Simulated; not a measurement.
# NaBe4H8: from a guess to a relaxed structure, part 2 of 3

Aim: relax a trial structure of NaBe4H8 and see where it ends.

DFT PBE, scalar-relativistic, plane waves, PAW. Earlier steps stand in the parts before.

**3. Coarse relaxation**

Input file input.yaml:

```yaml
crystal:
  lattice:
    - [3.01492033, -4.73555517, 0.0]
    - [3.01492033, 4.73555517, 0.0]
    - [-1.57914174, 0.0, 3.56355689]
  atoms:
    - { symbol: Na, position: [0.4167, 0.5833, 0.0] }
    - { symbol: Be, position: [0.81875929, 0.43040532, 0.80796374] }
    - { symbol: Be, position: [0.05614158, 0.94385842, 0.0] }
    - { symbol: Be, position: [0.56959468, 0.18124071, 0.19203626] }
    - { symbol: Be, position: [0.90459953, 0.09540047, 0.5] }
    - { symbol: H, position: [0.93745043, 0.68713187, 0.90398187] }
    - { symbol: H, position: [0.69417699, 0.30582301, 0.5] }
    - { symbol: H, position: [0.69417699, 0.30582301, 0.0] }
    - { symbol: H, position: [0.86167941, 0.26290289, 0.65398187] }
    - { symbol: H, position: [0.31286813, 0.06254957, 0.09601813] }
    - { symbol: H, position: [0.98037055, 0.01962945, 0.75] }
    - { symbol: H, position: [0.98037055, 0.01962945, 0.25] }
    - { symbol: H, position: [0.73709711, 0.13832059, 0.34601813] }
basis:
  ecutwfc: 420
kpoints:
  mp_grid: { grid: [4, 4, 6] }
hamiltonian:
  xc: pbe
scf:
  occupations: { method: gaussian, width: 0.1 }
  lower_state_search: "off"
output:
  forces: true
  stress: true
  eigenvalues: true
relax:
  adjacent_minimum: "off"
  f_tol: 0.04
  max_steps: 70
  cell: { stress_tol: 0.4 }
```

The run is started by

```bash
$ dft run input.yaml --threads 1 --pin off --max-ram 2560MiB --backend cpu --events-out ev --progress --plain --runs-dir out
```

Standard output:

```text
Warning: RAYON_NUM_THREADS=1 ignored (pool sized by the plan → 1); use --threads N
Engine: dft, aarch64-unknown-linux-gnu
Pseudopotentials: kind: paw
Pseudopotential: Na, paw, valence charge 9, recommended cutoff 420 eV (normal), Na.paw
Pseudopotential: Be, paw, valence charge 2, recommended cutoff 420 eV (normal), Be.paw
Pseudopotential: H, paw, valence charge 1, recommended cutoff 420 eV (normal), H.paw
Functional definition: PBE
  parameter kappa = 0.804
  parameter beta = 0.06672455060314922
  exchange = pbe_x(kappa = kappa, mu = beta*pi^2/3)
  correlation = pbe_c(beta = beta)
Crystal: 13 atoms, lattice volume = 101.756 Å³
Basis set: ecut = 420 eV, 2005 PW (Γ), exchange–correlation on 80×80×54 points (8 copies of the dense FFT grid, shifted against one another)
Bands: 26, of which v1, the nominal top of the filled ones, is band 13 counted from 1 (12 counted from 0)
Symmetry: 2 space group operations
Space group: C2 (ITA 5), of the structure as read, at distance tolerance 4.7e-5 Å
k-points: 34 of 96 (time reversal used)
Non-local potential: Na, projectors of the file, l = 0: 3, l = 1: 2, l = 2: 1
Non-local potential: Be, projectors of the file, l = 0: 2, l = 1: 2, l = 2: 1
Non-local potential: H, projectors of the file, l = 0: 2, l = 1: 1
PAW form: soft (Blöchl's): semilocal exchange-correlation on the pseudo side does not see the compensation charge
PAW one-centre angular grid: Na, 110 points (default); XC on 64 Gauss nodes
PAW one-centre angular grid: Be, 110 points (default); XC on 64 Gauss nodes
PAW one-centre angular grid: H, 110 points (default); XC on 64 Gauss nodes
Initial density: superposition of atomic densities (neutral atoms: chi_scale 0, normalization atom), corrected by the library's trained network
Initial wavefunctions: pseudopotential atomic-orbital guess
Functional: x = pbe(κ = 0.804, μ = 0.2195149727645171), c = pbe(β = 0.06672455060314922)
SCF iter   1: F=—  HF=-1973.715798 eV  |F-HF|=—  |Δ(HF+E_count)|=         —  Δρ=2.25e-2  dr2=7.81e-1  ethr=1.77e-3  ⟨swp⟩=6.7  Hψ=5075  notcnv=0  defer=48
preconditioner: auto → LDOS  [metal: Δε(μ)=0.045 eV  Ē_g=12.977 eV  σ=0.100 eV  W_gap=0.25  n_scr=12 (ndim 8)  ℏωp=15.2 eV  f_vac=0.034  D(μ)=1.90/eV (n_scr^D=12)  β→1.0]
SCF iter   2: F=—  HF=-1973.423924 eV  |F-HF|=—  |Δ(HF+E_count)|=   2.92e-1  Δρ=8.25e-3  dr2=4.92e-2  ethr=1.77e-3  ⟨swp⟩=2.2  Hψ=1678  notcnv=0  defer=233
SCF iter   3: F=—  HF=-1973.445576 eV  |F-HF|=—  |Δ(HF+E_count)|=   2.17e-2  Δρ=2.36e-3  dr2=6.84e-3  ethr=1.97e-4  ⟨swp⟩=2.0  Hψ=1336  notcnv=0  defer=233
SCF iter   4: F=—  HF=-1973.446667 eV  |F-HF|=—  |Δ(HF+E_count)|=   1.09e-3  Δρ=8.25e-4  dr2=1.38e-3  ethr=2.74e-5  ⟨swp⟩=3.0  Hψ=1057  notcnv=0  defer=233
SCF iter   5: F=—  HF=-1973.446766 eV  |F-HF|=—  |Δ(HF+E_count)|=   9.87e-5  Δρ=5.19e-4  dr2=4.73e-4  ethr=5.53e-6  ⟨swp⟩=2.7  Hψ=1023  notcnv=0  defer=233
SCF iter   6: F=—  HF=-1973.446674 eV  |F-HF|=—  |Δ(HF+E_count)|=   9.15e-5  Δρ=2.37e-4  dr2=7.61e-5  ethr=1.89e-6  ⟨swp⟩=2.0  Hψ=949  notcnv=0  defer=233
SCF iter   7: F=—  HF=-1973.446689 eV  |F-HF|=—  |Δ(HF+E_count)|=   1.45e-5  Δρ=5.38e-5  dr2=4.26e-6  ethr=3.04e-7  ⟨swp⟩=2.0  Hψ=1179  notcnv=0  defer=233
SCF iter   8: F=—  HF=-1973.446690 eV  |F-HF|=—  |Δ(HF+E_count)|=   1.63e-6  Δρ=1.52e-5  dr2=3.22e-7  ethr=1.71e-8  ⟨swp⟩=2.6  Hψ=1051  notcnv=0  defer=233
SCF iter   9: F=-1973.446690 eV  HF=-1973.446690 eV  |F-HF|=7.79e-9  |Δ(HF+E_count)|=   2.16e-7  Δρ=3.81e-6  dr2=1.46e-8  ethr=4.00e-10  ⟨swp⟩=10.1  Hψ=4784  notcnv=0
SCF 1 converged in 9 iterations: F = -1973.446690 eV  dr2 = 1.46e-8
relax step   1: F+E_penalty+E_count = -1973.44669037 eV  Δ(F+E_penalty+E_count) = +0.000e0 eV  max|allowed force component| = 5.066e0 eV/Å  Δτ_max = 0.0000 Å  P = +39.577 GPa  Ω = 101.756 Å³  (9 SCF iters, dr2 threshold 1.00e-7 eV, accepted)
Crystal: 13 atoms, lattice volume = 114.334 Å³
Basis set: ecut = 420 eV, 2239 PW (Γ), exchange–correlation on 80×80×54 points (8 copies of the dense FFT grid, shifted against one another)
Initial density: handed on by an earlier stage of this run
Initial wavefunctions: those handed on with the density
SCF iter   1: F=—  HF=-1978.307176 eV  |F-HF|=—  |Δ(HF+E_count)|=         —  Δρ=2.67e-2  dr2=1.12e0  ethr=3.10e-3  ⟨swp⟩=4.2  Hψ=3601  notcnv=0  defer=4
preconditioner: auto → LDOS  [metal: Δε(μ)=0.040 eV  Ē_g=11.784 eV  σ=0.100 eV  W_gap=0.22  n_scr=16 (ndim 8)  ℏωp=14.3 eV  f_vac=0.043  D(μ)=3.32/eV (n_scr^D=24)  β→1.0]
SCF iter   2: F=—  HF=-1977.934402 eV  |F-HF|=—  |Δ(HF+E_count)|=   3.73e-1  Δρ=8.56e-3  dr2=1.02e-1  ethr=3.10e-3  ⟨swp⟩=2.0  Hψ=1677  notcnv=0  defer=227
SCF iter   3: F=—  HF=-1977.960082 eV  |F-HF|=—  |Δ(HF+E_count)|=   2.57e-2  Δρ=3.55e-3  dr2=3.92e-2  ethr=4.07e-4  ⟨swp⟩=2.9  Hψ=1176  notcnv=0  defer=232
SCF iter   4: F=—  HF=-1977.959132 eV  |F-HF|=—  |Δ(HF+E_count)|=   9.51e-4  Δρ=1.69e-3  dr2=7.94e-3  ethr=1.57e-4  ⟨swp⟩=2.4  Hψ=1057  notcnv=0  defer=232
SCF iter   5: F=—  HF=-1977.959241 eV  |F-HF|=—  |Δ(HF+E_count)|=   1.10e-4  Δρ=1.22e-3  dr2=1.55e-3  ethr=3.17e-5  ⟨swp⟩=2.1  Hψ=1021  notcnv=0  defer=232
SCF iter   6: F=—  HF=-1977.959210 eV  |F-HF|=—  |Δ(HF+E_count)|=   3.16e-5  Δρ=3.63e-4  dr2=1.23e-4  ethr=6.22e-6  ⟨swp⟩=2.2  Hψ=1002  notcnv=0  defer=232
SCF iter   7: F=—  HF=-1977.959308 eV  |F-HF|=—  |Δ(HF+E_count)|=   9.87e-5  Δρ=7.35e-5  dr2=7.27e-6  ethr=4.93e-7  ⟨swp⟩=2.4  Hψ=1305  notcnv=0  defer=232
SCF iter   8: F=-1977.959316 eV  HF=-1977.959316 eV  |F-HF|=4.79e-7  |Δ(HF+E_count)|=   7.26e-6  Δρ=1.78e-5  dr2=6.95e-7  ethr=5.20e-9  ⟨swp⟩=10.8  Hψ=5144  notcnv=0
SCF 2 converged in 8 iterations: F = -1977.959316 eV  dr2 = 6.95e-7
relax step   2: F+E_penalty+E_count = -1977.95931606 eV  Δ(F+E_penalty+E_count) = -4.513e0 eV  max|allowed force component| = 3.304e0 eV/Å  Δτ_max = 0.1233 Å  P = +23.781 GPa  Ω = 114.334 Å³  energy of the carried Pulay correction = -1.507e-2 eV  (8 SCF iters, dr2 threshold 1.30e-6 eV, accepted)
Crystal: 13 atoms, lattice volume = 128.574 Å³
Basis set: ecut = 420 eV, 2491 PW (Γ), exchange–correlation on 80×80×54 points (8 copies of the dense FFT grid, shifted against one another)
SCF iter   1: F=—  HF=-1981.365245 eV  |F-HF|=—  |Δ(HF+E_count)|=         —  Δρ=2.47e-2  dr2=9.89e-1  ethr=3.10e-3  ⟨swp⟩=4.4  Hψ=3640  notcnv=0  defer=3
preconditioner: auto → LDOS  [metal: Δε(μ)=0.030 eV  Ē_g=11.167 eV  σ=0.100 eV  W_gap=0.17  n_scr=16 (ndim 8)  ℏωp=13.5 eV  f_vac=0.056  D(μ)=3.33/eV (n_scr^D=24)  β→1.0]
SCF iter   2: F=—  HF=-1981.035090 eV  |F-HF|=—  |Δ(HF+E_count)|=   3.30e-1  Δρ=6.23e-3  dr2=7.35e-2  ethr=3.10e-3  ⟨swp⟩=2.1  Hψ=1665  notcnv=0  defer=227
SCF iter   3: F=—  HF=-1981.058324 eV  |F-HF|=—  |Δ(HF+E_count)|=   2.32e-2  Δρ=2.54e-3  dr2=2.64e-2  ethr=2.94e-4  ⟨swp⟩=2.4  Hψ=1211  notcnv=0  defer=227
SCF iter   4: F=—  HF=-1981.058607 eV  |F-HF|=—  |Δ(HF+E_count)|=   2.84e-4  Δρ=1.51e-3  dr2=6.73e-3  ethr=1.06e-4  ⟨swp⟩=3.0  Hψ=1211  notcnv=0  defer=227
SCF iter   5: F=—  HF=-1981.058392 eV  |F-HF|=—  |Δ(HF+E_count)|=   2.16e-4  Δρ=1.02e-3  dr2=1.45e-3  ethr=2.69e-5  ⟨swp⟩=2.1  Hψ=988  notcnv=0  defer=227
SCF iter   6: F=—  HF=-1981.058403 eV  |F-HF|=—  |Δ(HF+E_count)|=   1.09e-5  Δρ=2.60e-4  dr2=1.03e-4  ethr=5.79e-6  ⟨swp⟩=2.3  Hψ=1089  notcnv=0  defer=227
SCF iter   7: F=—  HF=-1981.058558 eV  |F-HF|=—  |Δ(HF+E_count)|=   1.55e-4  Δρ=6.24e-5  dr2=6.80e-6  ethr=4.11e-7  ⟨swp⟩=2.3  Hψ=1319  notcnv=0  defer=227
SCF iter   8: F=-1981.058565 eV  HF=-1981.058565 eV  |F-HF|=4.63e-7  |Δ(HF+E_count)|=   6.87e-6  Δρ=1.50e-5  dr2=4.46e-7  ethr=5.20e-9  ⟨swp⟩=10.1  Hψ=5035  notcnv=0
SCF 3 converged in 8 iterations: F = -1981.058565 eV  dr2 = 4.46e-7
relax step   3: F+E_penalty+E_count = -1981.05856512 eV  Δ(F+E_penalty+E_count) = -3.099e0 eV  max|allowed force component| = 2.078e0 eV/Å  Δτ_max = 0.1665 Å  P = +12.053 GPa  Ω = 128.574 Å³  energy of the carried Pulay correction = -3.015e-2 eV  (8 SCF iters, dr2 threshold 1.30e-6 eV, accepted)
[... from here on, the SCF cycles and remarks between the steps are left out ...]
relax step   4: F+E_penalty+E_count = -1982.79722879 eV  Δ(F+E_penalty+E_count) = -1.739e0 eV  max|allowed force component| = 9.989e-1 eV/Å  Δτ_max = 0.1947 Å  P = +4.268 GPa  Ω = 140.764 Å³  energy of the carried Pulay correction = -4.168e-2 eV  (8 SCF iters, dr2 threshold 1.30e-6 eV, accepted)
relax step   5: F+E_penalty+E_count = -1983.38831842 eV  Δ(F+E_penalty+E_count) = -5.911e-1 eV  max|allowed force component| = 4.479e-1 eV/Å  Δτ_max = 0.2000 Å  P = +1.448 GPa  Ω = 140.680 Å³  energy of the carried Pulay correction = -4.161e-2 eV  (8 SCF iters, dr2 threshold 1.30e-6 eV, accepted)
relax step   6: F+E_penalty+E_count = -1983.60657880 eV  Δ(F+E_penalty+E_count) = -2.183e-1 eV  max|allowed force component| = 1.527e-1 eV/Å  Δτ_max = 0.1956 Å  P = -1.591 GPa  Ω = 139.642 Å³  energy of the carried Pulay correction = -4.067e-2 eV  (8 SCF iters, dr2 threshold 1.30e-6 eV, accepted)
relax step   7: F+E_penalty+E_count = -1983.68815296 eV  Δ(F+E_penalty+E_count) = -8.157e-2 eV  max|allowed force component| = 1.443e-1 eV/Å  Δτ_max = 0.0639 Å  P = -1.963 GPa  Ω = 135.723 Å³  energy of the carried Pulay correction = -3.705e-2 eV  (6 SCF iters, dr2 threshold 1.30e-6 eV, accepted)
relax step   8: F+E_penalty+E_count = -1983.82356988 eV  Δ(F+E_penalty+E_count) = -1.354e-1 eV  max|allowed force component| = 2.129e-1 eV/Å  Δτ_max = 0.1313 Å  P = -1.199 GPa  Ω = 125.885 Å³  energy of the carried Pulay correction = -2.745e-2 eV  (7 SCF iters, dr2 threshold 1.30e-6 eV, accepted)
relax step   9: F+E_penalty+E_count = -1983.90631882 eV  Δ(F+E_penalty+E_count) = -8.275e-2 eV  max|allowed force component| = 1.123e-1 eV/Å  Δτ_max = 0.2000 Å  P = -0.496 GPa  Ω = 119.362 Å³  energy of the carried Pulay correction = -2.061e-2 eV  (7 SCF iters, dr2 threshold 1.30e-6 eV, accepted)
relax step  10: F+E_penalty+E_count = -1983.95123956 eV  Δ(F+E_penalty+E_count) = -4.492e-2 eV  max|allowed force component| = 1.634e-1 eV/Å  Δτ_max = 0.1924 Å  P = +0.127 GPa  Ω = 115.048 Å³  energy of the carried Pulay correction = -1.587e-2 eV  (7 SCF iters, dr2 threshold 1.30e-6 eV, accepted)
relax step  11: F+E_penalty+E_count = -1983.97324321 eV  Δ(F+E_penalty+E_count) = -2.200e-2 eV  max|allowed force component| = 1.455e-1 eV/Å  Δτ_max = 0.1045 Å  P = -0.025 GPa  Ω = 114.508 Å³  energy of the carried Pulay correction = -1.526e-2 eV  (7 SCF iters, dr2 threshold 1.30e-6 eV, accepted)
relax step  12: F+E_penalty+E_count = -1983.95504020 eV  Δ(F+E_penalty+E_count) = +1.820e-2 eV  max|allowed force component| = 3.260e-1 eV/Å  Δτ_max = 0.1488 Å  P = -0.104 GPa  Ω = 117.784 Å³  energy of the carried Pulay correction = -1.890e-2 eV  (6 SCF iters, dr2 threshold 1.30e-6 eV, rejected (line search))
relax step  13: F+E_penalty+E_count = -1984.01833052 eV  Δ(F+E_penalty+E_count) = -4.509e-2 eV  max|allowed force component| = 1.490e-1 eV/Å  Δτ_max = 0.0725 Å  P = -0.039 GPa  Ω = 116.191 Å³  energy of the carried Pulay correction = -1.714e-2 eV  (8 SCF iters, accepted)
relax step  14: F+E_penalty+E_count = -1984.05007117 eV  Δ(F+E_penalty+E_count) = -3.174e-2 eV  max|allowed force component| = 8.893e-2 eV/Å  Δτ_max = 0.0803 Å  P = -0.130 GPa  Ω = 117.261 Å³  energy of the carried Pulay correction = -1.833e-2 eV  (6 SCF iters, dr2 threshold 1.30e-6 eV, accepted)
relax step  15: F+E_penalty+E_count = -1984.05668613 eV  Δ(F+E_penalty+E_count) = -6.615e-3 eV  max|allowed force component| = 4.637e-2 eV/Å  Δτ_max = 0.0501 Å  P = -0.063 GPa  Ω = 117.745 Å³  energy of the carried Pulay correction = -1.886e-2 eV  (5 SCF iters, dr2 threshold 4.94e-7 eV, accepted)
relax step  16: F+E_penalty+E_count = -1984.05859153 eV  Δ(F+E_penalty+E_count) = -1.905e-3 eV  max|allowed force component| = 1.863e-2 eV/Å  Δτ_max = 0.0187 Å  P = -0.004 GPa  Ω = 117.372 Å³  energy of the carried Pulay correction = -1.845e-2 eV  (6 SCF iters, dr2 threshold 1.34e-7 eV, accepted)
Initial wavefunctions: pseudopotential atomic-orbital guess (no wavefunctions were taken with the density)
iter 1 solved again at ethr=1.45e-6 eV; its pass at ethr=3.10e-3 eV (dr2=3.63e-4 eV) is discarded
SCF iter   1: F=—  HF=-1984.072797 eV  |F-HF|=—  |Δ(HF+E_count)|=         —  Δρ=7.98e-4  dr2=5.84e-5  ethr=1.45e-6  ⟨swp⟩=2.2  Hψ=6497  notcnv=0
preconditioner: auto → none  [insulator: Δε(μ)=0.127 eV  Ē_g=11.266 eV  σ=0.100 eV  W_gap=0.61  n_scr=12 (ndim 8)  ℏωp=14.1 eV  f_vac=0.010  D(μ)=0.71/eV (n_scr^D=0)  ε∞_Penn≈2.6]
SCF iter   2: F=—  HF=-1984.080009 eV  |F-HF|=—  |Δ(HF+E_count)|=   7.21e-3  Δρ=3.98e-4  dr2=1.25e-5  ethr=2.34e-7  ⟨swp⟩=2.0  Hψ=1177  notcnv=0
SCF iter   3: F=—  HF=-1984.082161 eV  |F-HF|=—  |Δ(HF+E_count)|=   2.15e-3  Δρ=1.08e-4  dr2=1.36e-6  ethr=4.99e-8  ⟨swp⟩=2.0  Hψ=1177  notcnv=0
SCF iter   4: F=—  HF=-1984.082315 eV  |F-HF|=—  |Δ(HF+E_count)|=   1.55e-4  Δρ=1.54e-5  dr2=2.25e-7  ethr=5.43e-9  ⟨swp⟩=2.0  Hψ=1177  notcnv=0
SCF iter   5: F=—  HF=-1984.082317 eV  |F-HF|=—  |Δ(HF+E_count)|=   1.72e-6  Δρ=2.75e-6  dr2=1.09e-8  ethr=8.99e-10  ⟨swp⟩=2.5  Hψ=1119  notcnv=0
SCF iter   6: F=-1984.082317 eV  HF=-1984.082317 eV  |F-HF|=8.32e-9  |Δ(HF+E_count)|=   2.83e-9  Δρ=8.22e-7  dr2=6.28e-10  ethr=3.33e-11  ⟨swp⟩=4.4  Hψ=2194  notcnv=0
SCF 17 converged in 6 iterations: F = -1984.082317 eV  dr2 = 6.28e-10
relax step  17: F+E_penalty+E_count = -1984.08231715 eV  Δ(F+E_penalty+E_count) = -2.373e-2 eV  max|allowed force component| = 1.943e-2 eV/Å  Δτ_max = 0.0000 Å  P = +0.125 GPa  Ω = 117.372 Å³  stress off target by 2.20e-1 GPa  SCF on the basis re-selected at this cell (its energy is not comparable with the rows above)  (6 SCF iters)
basis re-selected at this cell: Δ(F+E_penalty+E_count) = -2.373e-2 eV, ΔP = +0.129 GPa vs the last step (what re-selecting the basis moved, of the pressure what is left beyond the Pulay correction that the steps carried, after the strain that the cell walked since its last selection, with what the two solves' SCF thresholds leave and, on support functions, any second-order correction that the steps lacked; it is no measure of the basis error at this ecutwfc). This SCF's stress stands 2.20e-1 GPa from its target on what of the cell is left free (relax.cell.stress_tol is 4.00e-1 GPa) and its largest allowed force component is 1.94e-2 eV/Å (relax.f_tol is 4.00e-2 eV/Å): within both
SCF converged after 6 iterations
Free energy (F): -1984.082317 eV
Harris-Foulkes:  -1984.082317 eV  (|F-HF|=8.32e-9)
Internal energy: -1984.078731 eV  (E = F + TS)
E sigma→0 (E₀):  -1984.080524 eV
Entropy (-TS):   -0.003586 eV (-0.276 meV/atom)
Fermi energy:    3.685142 eV
--- Per-component energies (eV) ---
  E_band       = -287.046131
  E_kinetic    = 312.129197
  E_local      = -1662.653333  (includes V_loc(G=0)·N_el)
  E_nonlocal   = 145.557932
  E_hartree    = 596.389198
  E_xc         = -188.454917
  E_vxc        = -224.037508  (∫ρ·V_xc dr)
  E_paw        = -505.642374  (= ΣΔE_a)
  E_vpaw       = -50.810545  (= ΣTr[D̂ρ^β])
  E_aug_tail   = -0.010441  (compensation charges beyond the density's cutoff)
  E_ewald      = -681.393992
  E_smearing   = -0.003586  (= −TS)
  E_closure    = -0.000000  (closes the sum)
  Σ components = -1984.082317   (vs F -1984.082317, Δ=0.00e0)
--- Forces (eV/Å), atoms counted from 1 ---
  atom   1  Na     0.00000000    -0.00697623    -0.00000000
  atom   2  Be     0.00138553    -0.00509165     0.00188793
  atom   3  Be     0.00000000     0.01942908     0.00000000
  atom   4  Be    -0.00138553    -0.00509165    -0.00188793
  atom   5  Be     0.00000000     0.00500760    -0.00000000
  atom   6  H     -0.00615211    -0.00134972     0.00403365
  atom   7  H      0.00000000    -0.01127216    -0.00000000
  atom   8  H     -0.00000000     0.01438243     0.00000000
  atom   9  H     -0.00447031    -0.00863341    -0.01929699
  atom  10  H      0.00615211    -0.00134972    -0.00403365
  atom  11  H      0.00701731     0.00479112    -0.00120616
  atom  12  H     -0.00701731     0.00479112     0.00120616
  atom  13  H      0.00447031    -0.00863341     0.01929699
  max |Σ_I F_I| component: 3.40e-6 eV/Å
--- Stress (GPa, compression-positive) ---
        0.217992       0.000000      -0.016485
        0.000000       0.075487      -0.000000
       -0.016474      -0.000000       0.082902
  P = ⅓ Tr σ = 0.1255 GPa (1.255 kbar)
--- Band table (eV; the first three rows and the last of 34) ---
  k-point 0: bands = ["-50.4843", "-22.4289", "-22.3962", "-22.3926", "-7.4155", "-4.5142", "-3.8092", "-3.5068", "-2.8635", "-2.2697", "-1.7198", "-1.0211", "3.9542", "4.7605", "5.9820", "6.0256", "6.5092", "7.3391", "8.4245", "9.0152", "9.5858", "9.7693", "10.0716", "10.6532", "10.6943", "10.8458"]
  k-point 1: bands = ["-50.4842", "-22.4307", "-22.3962", "-22.3924", "-7.1973", "-4.4172", "-4.1186", "-3.1210", "-2.8670", "-2.1612", "-2.0891", "-1.5177", "3.6023", "4.6308", "5.7294", "6.1905", "7.0232", "7.6500", "8.0904", "8.6361", "9.1707", "9.9739", "10.2794", "10.4039", "11.1625", "11.5053"]
  k-point 2: bands = ["-50.4842", "-22.4343", "-22.3960", "-22.3920", "-6.5689", "-4.6720", "-4.0830", "-3.2348", "-2.7180", "-2.4660", "-2.3020", "-1.9062", "2.9493", "4.6029", "5.4538", "5.8197", "6.6603", "7.7944", "8.3405", "8.9809", "9.3107", "9.6198", "9.8650", "10.7857", "11.4357", "12.2052"]
  k-point 33: bands = ["-50.4841", "-22.4361", "-22.3959", "-22.3920", "-5.3679", "-5.2153", "-4.3132", "-4.1536", "-3.4752", "-2.5604", "-1.7918", "-1.2395", "3.8944", "4.3173", "4.7299", "5.5861", "6.9822", "7.3117", "8.6067", "8.7342", "8.8879", "9.5952", "10.5174", "10.8487", "11.2448", "11.3462"]
--- Relaxed structure (16 steps of the walk, 15 accepted, 1 SCFs on fresh bases) ---
  F+E_penalty+E_count = -1984.08231715 eV   max|allowed force component| = 1.943e-2 eV/Å   (the final SCF, on the basis selected at the relaxed cell)
  cell:  # Å, volume = 117.3718 Å³
    - [3.2093067429103006, -5.004021621463686, -0.010356174054546355]
    - [3.2093067429103006, 5.004021621463686, -0.010356174054546233]
    - [-1.6931973288989772, 6.746021603703024e-17, 3.659757426017011]
  atoms:
    - { symbol: Na, position: [0.383772066188459, 0.616227933811541, 1.734723475976807e-17] }
    - { symbol: Be, position: [0.7993354639417896, 0.4218697656641416, 0.832480946633647] }
    - { symbol: Be, position: [0.07613567949755765, 0.9238643205024423, -1.3444106938820255e-17] }
    - { symbol: Be, position: [0.5781302343358582, 0.2006645360582103, 0.16751905336635287] }
    - { symbol: Be, position: [0.9124240731081638, 0.08757592689183624, 0.5] }
    - { symbol: H, position: [1.0227070376140375, 0.684950978210519, 1.0872631010599205] }
    - { symbol: H, position: [0.615282387809307, 0.38471761219069306, 0.5] }
    - { symbol: H, position: [0.6044165702205679, 0.39558342977943206, 5.074066167232161e-17] }
    - { symbol: H, position: [0.977609844992024, 0.3107565636905073, 0.8087844422697036] }
    - { symbol: H, position: [0.315049021789481, -0.022707037614037362, -0.08726310105992088] }
    - { symbol: H, position: [0.8730961211655661, -0.11678330302769618, 0.6647949947494599] }
    - { symbol: H, position: [1.116783303027696, 0.12690387883443371, 0.3352050052505399] }
    - { symbol: H, position: [0.6892434363094925, 0.02239015500797612, 0.1912155577302965] }
```

Run time: 2.8 min. Hardware: 1 thread of Arm Neoverse V1, shared host; peak memory 0.36 GiB.

Relaxation path:

```
step  energy from step 1 (eV/cell)  largest force component (eV/Å)  pressure (GPa)  volume (Å³)
   1                        0.0000                          5.0661           39.58       101.76
   2                       -4.5126                          3.3039           23.78       114.33
   3                       -7.6119                          2.0780           12.05       128.57
   4                       -9.3505                          0.9989            4.27       140.76
   5                       -9.9416                          0.4479            1.45       140.68
   6                      -10.1599                          0.1527           -1.59       139.64
   7                      -10.2415                          0.1443           -1.96       135.72
   8                      -10.3769                          0.2129           -1.20       125.88
   9                      -10.4596                          0.1123           -0.50       119.36
  10                      -10.5046                          0.1634            0.13       115.05
  11                      -10.5266                          0.1455           -0.03       114.51
  12                      -10.5084                          0.3260           -0.10       117.78
  13                      -10.5716                          0.1490           -0.04       116.19
  14                      -10.6034                          0.0889           -0.13       117.26
  15                      -10.6100                          0.0464           -0.06       117.74
  16                      -10.6119                          0.0186            0.00       117.37
  17                      -10.6356                          0.0194            0.13       117.37
```

Step 1 is the start. Step 17 repeats the geometry before it on a plane-wave basis chosen anew for that cell, so its energy need not be comparable with the rows above. Step 12 was tried and not accepted.

Lengths and angles in the start's conventional setting:

|  | before | after | change |
| --- | --- | --- | --- |
| a (Å) | 6.030 | 6.419 | +6.4 % |
| b (Å) | 9.471 | 10.008 | +5.7 % |
| c (Å) | 3.898 | 4.032 | +3.5 % |
| β (°) | 113.90 | 115.01 | +1.0 % |
| volume (Å³/atom) | 7.83 | 9.03 | +15.3 % |
| shortest distance (Å) | 1.129 | 1.427 | +26.4 % |
| space group (0.01 Å) | C2 | C2 | same |

Forces and stress were held to the start's 2 operations: a distortion of lower symmetry was not tested.

[end of part 2 of 3]
